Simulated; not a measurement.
# Excited configurations of In

Aim: excitation energies and quantum defects of the outer electron of In, by total-energy differences.

The numbers are computed with a radial shooting solver on a logarithmic mesh, Libxc functionals (scalar-relativistic Kohn-Sham, r2SCAN, spin-polarised, spherical densities, finite nucleus; open shells are filled with parallel spins first), except any that are marked as measured or tabulated.

5 further runs of the same task are left out: 5 that didn't finish.

### 1 The atom as given

| Item | Value |
| --- | --- |
| element | indium (Z = 49) |
| charge | 0 |
| electrons | 49 |
| configuration | [Kr] 4d10 5s2 5p1 |
| nuclear rms radius | 4.6156 fm |

The outer shells:

In
```
[Kr] core
4d [↑↓][↑↓][↑↓][↑↓][↑↓]
5s [↑↓]
5p [↑ ][  ][  ]
```

### 2 Ground configuration: [Kr] 4d10 5s2 5p1

Input:

```text
Z 49
configuration [Kr] 4d10 5s2 5p1
relativity scalar-relativistic
functional r2scan,r2scan
spin polarised
nucleus finite rms 4.6156 fm
c 137.035999084
```

### 3 The ion: [Kr] 4d10 5s2

Changes since step 2:

```diff
@@ -1,3 +1,3 @@
 Z 49
-configuration [Kr] 4d10 5s2 5p1
+configuration [Kr] 4d10 5s2
 relativity scalar-relativistic
```

### 4 Outer electron in 5d: [Kr] 4d10 5s2 5d1

Changes since step 3:

```diff
@@ -1,3 +1,3 @@
 Z 49
-configuration [Kr] 4d10 5s2
+configuration [Kr] 4d10 5s2 5d1
 relativity scalar-relativistic
```

### 5 Outer electron in 5f: [Kr] 4d10 5s2 5f1

Changes since step 4:

```diff
@@ -1,3 +1,3 @@
 Z 49
-configuration [Kr] 4d10 5s2 5d1
+configuration [Kr] 4d10 5s2 5f1
 relativity scalar-relativistic
```

### 6 Outer electron in 6s: [Kr] 4d10 5s2 6s1

Changes since step 5:

```diff
@@ -1,3 +1,3 @@
 Z 49
-configuration [Kr] 4d10 5s2 5f1
+configuration [Kr] 4d10 5s2 6s1
 relativity scalar-relativistic
```

### 7 Outer electron in 6f: [Kr] 4d10 5s2 6f1

Changes since step 6:

```diff
@@ -1,3 +1,3 @@
 Z 49
-configuration [Kr] 4d10 5s2 6s1
+configuration [Kr] 4d10 5s2 6f1
 relativity scalar-relativistic
```

### 8 Outer electron in 7d: [Kr] 4d10 5s2 7d1

Changes since step 7:

```diff
@@ -1,3 +1,3 @@
 Z 49
-configuration [Kr] 4d10 5s2 6f1
+configuration [Kr] 4d10 5s2 7d1
 relativity scalar-relativistic
```

Before running it: what results should come out? Wanted: for each run, outer orbital; excitation; binding; n*; quantum defect; <r>.

As calculated:

| outer orbital | excitation (eV) | binding (eV) | n* | quantum defect | <r> (bohr) |
| --- | --- | --- | --- | --- | --- |
| 5d | 3.920 | 1.568 | 2.946 | 2.054 | 9.853 |
| 5f | 4.890 | 0.598 | 4.770 | 0.230 | 30.78 |
| 6s | 2.695 | 2.793 | 2.207 | 3.793 | 7.617 |
| 6f | 5.061 | 0.427 | 5.647 | 0.353 | 46.12 |
| 7d | 4.858 | 0.629 | 4.649 | 2.351 | 31.37 |

**Reading.** Binding is E(ion) − E, and n* = 1/√(2·binding) in atomic units. The Δ-SCF energy to the ion that was run is 5.487 eV (NIST's first ionisation energy, to the ion's ground state: 5.786 eV, measured). Mean quantum defects: d 2.20, f 0.29, s 3.79. They fall with l, since high-l orbitals stay out of the core. Self-interaction in the functional shifts them, so they are the method's values and not measured ones. Open shells are spherical and high-spin; term and fine-structure splittings are not resolved. Spin-orbit splitting is averaged out at the scalar-relativistic level.

**Sources of the measured values.**

From NIST: ionisation energy of In 5.78636 eV.

Timing: 7 timed runs behind this took 0.2 to 1.2 s of wall time each (median 0.27 s), on one thread (processor not recorded).
